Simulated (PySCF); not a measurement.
# C5H8OS (dihydro-2H-thiopyran-3(4H)-one) at B3LYP/6-31G(d) (spherical functions)

What is the energy change on altering one bond length of C5H8OS (dihydro-2H-thiopyran-3(4H)-one) at B3LYP/6-31G* (spherical functions)? Input form: a Python script.

Program for the calculation: PySCF 2.14.0.

### Step 1. Starting point

C5H8OS: 15 atoms, total charge 0, spin state singlet. SMILES: `O=C1CCCSC1`. Geometry: relaxed at GFN2-xTB. This is one conformer, not always the lowest.

Bond lengths: O1–C2 1.203 Å, C2–C3 1.513 Å, C3–C4 1.534 Å, C4–C5 1.519 Å, C5–S6 1.820 Å, C2–C7 1.508 Å, S6–C7 1.827 Å, C3–H8 1.093 Å, C3–H9 1.091 Å, C4–H10 1.092 Å, C4–H11 1.093 Å, C5–H12 1.092 Å, C5–H13 1.089 Å, C7–H14 1.090 Å, C7–H15 1.088 Å. Some angles: O1–C2–C3 123.3°, O1–C2–C7 122.6°, C3–C2–C7 114.0°, C2–C3–C4 110.5°, C3–C4–C5 111.6°, C4–C5–S6 110.9°, C5–S6–C7 97.0°, C2–C7–S6 107.4°, C2–C3–H8 109.1°, C2–C3–H9 108.8°.

### Step 2. The energy at B3LYP/6-31G(d) (spherical functions)

input.xyz

```xyz
15

O     -1.475510     0.839100    -1.934020
C     -0.556250     0.631800    -1.186040
C      0.070220    -0.732790    -0.998080
C     -0.197820    -1.256060     0.418980
C      0.387970    -0.334570     1.474400
S     -0.403690     1.303750     1.419320
C      0.035460     1.705630    -0.307640
H      1.147850    -0.658030    -1.161650
H     -0.353790    -1.418880    -1.732440
H     -1.275650    -1.341220     0.572520
H      0.239530    -2.252340     0.524280
H      1.462260    -0.197710     1.337650
H      0.200700    -0.715290     2.477350
H      1.122570     1.749150    -0.380060
H     -0.403860     2.677470    -0.524570
```

calc.py

```python
from pyscf import gto, dft

molecule = gto.Mole()
molecule.atom = 'input.xyz'
molecule.verbose = 3
molecule.basis = '6-31g*'
molecule.max_memory = 1860
molecule.build()

calc0 = dft.RKS(molecule, xc='b3lyp')
calc0.grids.level = 5
calc0.conv_tol = 1e-10
calc0.kernel()
if not calc0.converged:
    calc0 = calc0.newton().run(calc0.mo_coeff, calc0.mo_occ)

energy = calc0.e_tot
print('E(%s) = %.9f' % ('B3LYP', energy))
```

Started as:

```
$ OMP_NUM_THREADS=1 python calc.py
```

Standard output:

```text
converged SCF energy = -668.750765788816
E(B3LYP) = -668.750765789
```

Run time: 53 s. Hardware: 1 thread of Intel Xeon at 2.70GHz, shared host; peak memory 0.68 GiB.

### Step 3. The distorted shape at the same level

run.py

```python
from pyscf import gto, dft

mol = gto.Mole()
mol.atom = [
    ('O', (-2.014324, 0.801720, -1.852235)),
    ('C', (-1.095064, 0.594420, -1.104255)),
    ('C', (-0.468594, -0.770170, -0.916295)),
    ('C', (-0.736634, -1.293440, 0.500765)),
    ('C', (-0.150844, -0.371950, 1.556185)),
    ('S', (-0.942504, 1.266370, 1.501105)),
    ('C', (-0.503354, 1.668250, -0.225855)),
    ('H', (1.147850, -0.658030, -1.161650)),
    ('H', (-0.892604, -1.456260, -1.650655)),
    ('H', (-1.814464, -1.378600, 0.654305)),
    ('H', (-0.299284, -2.289720, 0.606065)),
    ('H', (0.923446, -0.235090, 1.419435)),
    ('H', (-0.338114, -0.752670, 2.559135)),
    ('H', (0.583756, 1.711770, -0.298275)),
    ('H', (-0.942674, 2.640090, -0.442785)),
]
mol.verbose = 4
mol.max_memory = 1860
mol.basis = '6-31g*'
mol.build()

calc0 = dft.RKS(mol)
calc0.xc = 'b3lyp'
calc0.conv_tol = 1e-10
calc0.grids.level = 5
calc0.kernel()
if not calc0.converged:
    calc0 = calc0.newton().run(calc0.mo_coeff, calc0.mo_occ)

e_tot = calc0.e_tot
print('Final energy', e_tot)
```

Started as:

```
$ OMP_NUM_THREADS=1 python run.py
```

Standard output:

```text
PySCF version 2.14.0

[INPUT] num. atoms = 15
[INPUT] num. electrons = 62
[INPUT] charge = 0
[INPUT] spin (= nelec alpha-beta = 2S) = 0
[INPUT] symmetry False subgroup None
[INPUT] Mole.unit = angstrom
[INPUT] Symbol           X                Y                Z      unit          X                Y                Z       unit  Magmom
[INPUT]  1 O     -2.014324000000   0.801720000000  -1.852235000000 AA   -3.806520686138   1.515031228586  -3.500216868334 Bohr   0.0
[INPUT]  2 C     -1.095064000000   0.594420000000  -1.104255000000 AA   -2.069371048871   1.123291002964  -2.086739521682 Bohr   0.0
[INPUT]  3 C     -0.468594000000  -0.770170000000  -0.916295000000 AA   -0.885514323614  -1.455410369356  -1.731546599308 Bohr   0.0
[INPUT]  4 C     -0.736634000000  -1.293440000000   0.500765000000 AA   -1.392036514043  -2.444247358557   0.946308702768 Bohr   0.0
[INPUT]  5 C     -0.150844000000  -0.371950000000   1.556185000000 AA   -0.285053847534  -0.702883632032   2.940763449156 Bohr   0.0
[INPUT]  6 S     -0.942504000000   1.266370000000   1.501105000000 AA   -1.781074431307   2.393092472365   2.836677334215 Bohr   0.0
[INPUT]  7 C     -0.503354000000   1.668250000000  -0.225855000000 AA   -0.951201203704   3.152535607306  -0.426804093864 Bohr   0.0
[INPUT]  8 H      1.147850000000  -0.658030000000  -1.161650000000 AA    2.169122132082  -1.243496481748  -2.195200352601 Bohr   0.0
[INPUT]  9 H     -0.892604000000  -1.456260000000  -1.650655000000 AA   -1.686777097691  -2.751932566159  -3.119285876144 Bohr   0.0
[INPUT] 10 H     -1.814464000000  -1.378600000000   0.654305000000 AA   -3.428840022883  -2.605176435325   1.236457251934 Bohr   0.0
[INPUT] 11 H     -0.299284000000  -2.289720000000   0.606065000000 AA   -0.565564793464  -4.326943701939   1.145296863685 Bohr   0.0
[INPUT] 12 H      0.923446000000  -0.235090000000   1.419435000000 AA    1.745060030825  -0.444255714624   2.682343401622 Bohr   0.0
[INPUT] 13 H     -0.338114000000  -0.752670000000   2.559135000000 AA   -0.638942858881  -1.422340162176   4.836064265789 Bohr   0.0
[INPUT] 14 H      0.583756000000   1.711770000000  -0.298275000000 AA    1.103138963572   3.234776488247  -0.563658059805 Bohr   0.0
[INPUT] 15 H     -0.942674000000   2.640090000000  -0.442785000000 AA   -1.781395684748   4.989047044203  -0.836742382066 Bohr   0.0

nuclear repulsion = 373.738583258445
number of shells = 60
number of NR pGTOs = 245
number of NR cGTOs = 118
basis = 6-31g*
ecp = {}

******** <class 'pyscf.dft.rks.RKS'> ********
method = RKS
initial guess = minao
damping factor = 0
level_shift factor = 0
DIIS = <class 'pyscf.scf.diis.CDIIS'>
diis_start_cycle = 1
diis_space = 8
diis_damp = 0
SCF conv_tol = 1e-10
SCF conv_tol_grad = None
SCF max_cycles = 50
direct_scf = True
direct_scf_tol = 1e-13
XC library pyscf.dft.libxc version 7.0.0
    S. Lehtola, C. Steigemann, M. J.T. Oliveira, and M. A.L. Marques.,  SoftwareX 7, 1–5 (2018)
XC functionals = b3lyp
    P. J. Stephens, F. J. Devlin, C. F. Chabalowski, and M. J. Frisch.,  J. Phys. Chem. 98, 11623 (1994)
radial grids:
    Treutler-Ahlrichs [JCP 102, 346 (1995); DOI:10.1063/1.469408] (M4) radial grids

becke partition: Becke, JCP 88, 2547 (1988); DOI:10.1063/1.454033
pruning grids: <function nwchem_prune>
grids dens level: 5
symmetrized grids: False
atomic radii adjust function: <function treutler_atomic_radii_adjust>
small_rho_cutoff = 0
Set gradient conv threshold to 1e-05
Initial guess from minao.
tot grids = 489240
init E= -669.414475697541
  HOMO = -0.262638052639969  LUMO = -0.116680285275999  gap/eV = 3.97171
cycle= 1 E= -668.528703193103  delta_E= 0.886  |g|= 0.831  |ddm|= 3.74
  HOMO = -0.0750224321820299  LUMO = -0.03011999100117  gap/eV = 1.22186
cycle= 2 E= -667.738303758389  delta_E= 0.79  |g|= 2.05  |ddm|= 3.26
  HOMO = -0.209531474269195  LUMO = -0.0461050639944958  gap/eV = 4.44706
cycle= 3 E= -668.669106695682  delta_E= -0.931  |g|= 0.208  |ddm|= 2.78
  HOMO = -0.230582857801254  LUMO = -0.0560871638796643  gap/eV = 4.74827
cycle= 4 E= -668.676303817397  delta_E= -0.0072  |g|= 0.134  |ddm|= 0.352
  HOMO = -0.226225305812824  LUMO = -0.0501440744570676  gap/eV = 4.79141
cycle= 5 E= -668.680769951781  delta_E= -0.00447  |g|= 0.0302  |ddm|= 0.143
  HOMO = -0.225429376105346  LUMO = -0.0511610400502724  gap/eV = 4.74208
cycle= 6 E= -668.681053943598  delta_E= -0.000284  |g|= 0.00925  |ddm|= 0.052
  HOMO = -0.225682820432187  LUMO = -0.0503043803455907  gap/eV = 4.77229
cycle= 7 E= -668.681074185718  delta_E= -2.02e-05  |g|= 0.00232  |ddm|= 0.00995
  HOMO = -0.225842688334753  LUMO = -0.0504333986003123  gap/eV = 4.77313
cycle= 8 E= -668.681075376594  delta_E= -1.19e-06  |g|= 0.000754  |ddm|= 0.00373
  HOMO = -0.225809994668719  LUMO = -0.0504541229367055  gap/eV = 4.77168
cycle= 9 E= -668.681075518035  delta_E= -1.41e-07  |g|= 0.000241  |ddm|= 0.00116
  HOMO = -0.225815423724423  LUMO = -0.0504452819723538  gap/eV = 4.77206
cycle= 10 E= -668.681075533067  delta_E= -1.5e-08  |g|= 4.85e-05  |ddm|= 0.000297
  HOMO = -0.225816544390536  LUMO = -0.0504460276714243  gap/eV = 4.77207
cycle= 11 E= -668.681075533658  delta_E= -5.91e-10  |g|= 1.45e-05  |ddm|= 8.38e-05
  HOMO = -0.225816013847613  LUMO = -0.0504456081535918  gap/eV = 4.77207
cycle= 12 E= -668.681075533719  delta_E= -6.16e-11  |g|= 5.39e-06  |ddm|= 2.08e-05
  HOMO = -0.225816217432579  LUMO = -0.0504453712553481  gap/eV = 4.77208
Extra cycle  E= -668.681075533714  delta_E= 5.68e-12  |g|= 8.24e-06  |ddm|= 1.34e-05
converged SCF energy = -668.681075533714
Final energy -668.6810755337137
```

Wall time 54 s (1 thread of Intel Xeon at 2.70GHz, shared host); peak memory 0.68 GiB.

### Step 4. What came out

Level: B3LYP/6-31G* (spherical functions).

| quantity | value |
| --- | --- |
| first shape: total energy | -668.75077 Eh |
| first shape: dipole moment | 3.35 D |
| first shape: HOMO energy | -6.07 eV |
| first shape: LUMO energy | -0.68 eV |
| first shape: HOMO–LUMO gap | 5.39 eV |
| distorted shape: total energy | -668.68108 Eh |
| distorted shape: dipole moment | 2.96 D |
| distorted shape: HOMO energy | -6.14 eV |
| distorted shape: LUMO energy | -1.37 eV |
| distorted shape: HOMO–LUMO gap | 4.77 eV |
| energy change with the C3–H8 bond stretched from 1.093 to 1.639 Å | 1.896 eV |

What this shows: With the C3–H8 bond stretched from 1.093 to 1.639 Å the energy rises by 1.90 eV (44 kcal/mol). The first shape isn't relaxed at this level, so the change isn't measured from a minimum. Mulliken charges (distorted shape) run from -0.50 on C7 to +0.43 on C2; they depend strongly on the basis.
